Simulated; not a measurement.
# K2NaMnF6: a trial structure relaxed, part 2 of 2

Aim: relax K2NaMnF6 from this start, structure listed in a database for this formula (I4/mmm, No. 139), and see where it ends.

DFT PBE, scalar-relativistic, plane waves, PAW.

## (4) A further run, with the input changed

input.yaml reads:

```yaml
crystal:
  lattice:
    - [-2.9362389808, 2.9362389808, 4.397614821]
    - [2.9362389808, -2.9362389808, 4.397614821]
    - [2.9362389808, 2.9362389808, -4.397614821]
  atoms:
    - { symbol: K, position: [0.25, 0.75, 0.5] }
    - { symbol: K, position: [0.75, 0.25, 0.5] }
    - { symbol: Na, position: [0.5, 0.5, 0.0] }
    - { symbol: Mn, position: [0.0, 0.0, 0.0], spin: 3.55 }
    - { symbol: F, position: [0.7741876534, 0.2258123466, 0.0] }
    - { symbol: F, position: [0.7741876534, 0.7741876534, 0.5483753068] }
    - { symbol: F, position: [0.2258123466, 0.2258123466, 0.4516246932] }
    - { symbol: F, position: [0.2258123466, 0.7741876534, 0.0] }
    - { symbol: F, position: [0.7575264663, 0.7575264663, 0.0] }
    - { symbol: F, position: [0.2424735337, 0.2424735337, 0.0] }
basis:
  ecutwfc: 420
kpoints:
  mp_grid: { grid: [8, 8, 8], shift: [0.5, 0.5, 0.5] }
hamiltonian:
  xc: pbe
scf:
  occupations: { method: gaussian, width: 0.02 }
  convergence: { dr2_threshold: 0.0001 }
output:
  forces: true
  eigenvalues: true
  stress: true
magnetization:
  spin_polarized: true
```

Run with:

```
> dft run input.yaml --threads 1 --pin off --max-ram 2560MiB --backend cpu --events-out ev --progress --plain --runs-dir out
```

The log of the run, cut to the lines that bear on the results:

```text
Warning: scf.convergence.dr2_threshold = 1e-4 eV is looser than this run's default, which is 1e-7 eV or tighter. The error in the forces grows as the threshold's square root, so leave the key out unless less accurate forces are enough
Warning: output.stress: scf.convergence.dr2_threshold = 1e-4 eV is looser than the 1e-9 eV advised for a printed stress (1e-10 eV for each atom of the cell: 10). What an SCF threshold leaves in a stress goes as its square root, and in the free energy as the threshold itself, and one [...]
Warning: RAYON_NUM_THREADS=1 ignored (pool sized by the plan → 1); use --threads N
[...]
Pseudopotentials: kind: paw
Pseudopotential: K, paw, valence charge 9, recommended cutoff 420 eV (normal), K.paw
Pseudopotential: Na, paw, valence charge 9, recommended cutoff 420 eV (normal), Na.paw
Pseudopotential: Mn, paw, valence charge 15, recommended cutoff 420 eV (normal), Mn.paw
Pseudopotential: F, paw, valence charge 7, recommended cutoff 420 eV (normal), F.paw
Functional definition: PBE
[...]
Crystal: 10 atoms, lattice volume = 151.656 Å³
[...]
SCF iter  10: F=-13321.569092 eV  HF=-13321.569098 eV  |F-HF|=5.43e-6  |Δ(HF+E_count)|=   4.31e-6  Δρ=3.87e-5 (↑3.87e-5 ↓3.52e-5)  dr2=7.14e-6  dr2_m=5.45e-8  M=4.000 μB ∫|m|=4.112 μB  ethr=1.08e-8  ⟨swp⟩=10.3  Hψ=29049  notcnv=0
[...]
SCF converged after 10 iterations
Magnetization: 4.0000 μB (44.0000 up, 40.0000 down)
Absolute magnetization: 4.1201 μB (∫|ρ↑−ρ↓|, with the PAW one-centre terms)
Spin contamination: 0.0205 ħ² per cell (⟨S²⟩ above its minimum at these occupations)
[...]
Free energy (F): -13321.569092 eV
[...]
E sigma→0 (E₀):  -13321.569092 eV
Fermi energy:    4.920957 eV
[...]
--- Forces (eV/Å), atoms counted from 1 ---
  atom   1  K     -0.00000000    -0.00000000     0.00000000
  atom   2  K     -0.00000000     0.00000000     0.00000000
  atom   3  Na     0.00000000     0.00000000    -0.00000000
  atom   4  Mn     0.00000000     0.00000000     0.00000000
  atom   5  F      0.00049698    -0.00049698    -0.00000000
  atom   6  F     -0.00049698    -0.00049698     0.00000000
  atom   7  F      0.00049698     0.00049698     0.00000000
  atom   8  F     -0.00049698     0.00049698    -0.00000000
[...]
--- Stress (GPa, compression-positive) ---
       -0.007723       0.000000       0.000000
        0.000000      -0.007723      -0.000000
        0.000000       0.000000       0.022679
  P = ⅓ Tr σ = 0.0024 GPa (0.024 kbar)
--- Band table (eV; the first three rows and the last of 112) ---
[...]
```

Run time: 78 s. Hardware: 1 thread of Arm Neoverse V1, shared host; peak memory 0.87 GiB.

## (5) Can this result be trusted?

The run converged and reported no error, with warnings (band edge not confirmed under output density, force scf threshold loose, stress scf threshold loose). Its log warns: «scf.convergence.dr2_threshold = 1e-4 eV is looser than this run's default, which is 1e-7 eV or tighter. The error in the forces grows as the threshold's square root ...»

The suspect setting: scf.convergence.dr2_threshold is 0.0001. The threshold is looser than the default, so the loop may stop short of self-consistency.

The way back: delete scf.convergence.dr2_threshold (the default then holds).

| run | ending | energy change | pressure (GPa) | gap (eV) | abs. moment (μB) | force (eV/Å) | cycles | time |
| --- | --- | --- | --- | --- | --- | --- | --- | --- |
| step 3 | converged | 0 | 0.0 | 0.65 | 4.12 | 0.00 | - | 7.7 min |
| altered | converged | 0.0 meV/atom | 0.0 | 0.66 | 4.12 | 0.00 | 10 | 78 s |

Changing the k-point mesh and convergence setting hardly moves the energy: 0.0 meV/atom.

## (6) Results

The summary covers parts 1 to 2. Changes of volume or cell count from the first structure of part 1.

Formation energies count from the elements, computed with the same settings in runs not shown here.

| quantity | value |
| --- | --- |
| cell (conventional) | a = 5.872 Å, b = 5.872 Å, c = 8.795 Å, α = 90.00°, β = 90.00°, γ = 90.00° |
| space group | I4/mmm (No. 139) |
| volume | 15.17 Å³/atom |
| gap on the mesh | 0.65 eV |
| formation energy from the elements | -2.716 eV/atom |
| largest moment | 3.18 μB |

The space group stayed I4/mmm, and from the first guess the volume went from 15.09 to 15.17 Å³/atom. With -2.72 eV/atom it lies under the elements, which doesn't yet make it stable against other compounds of them.
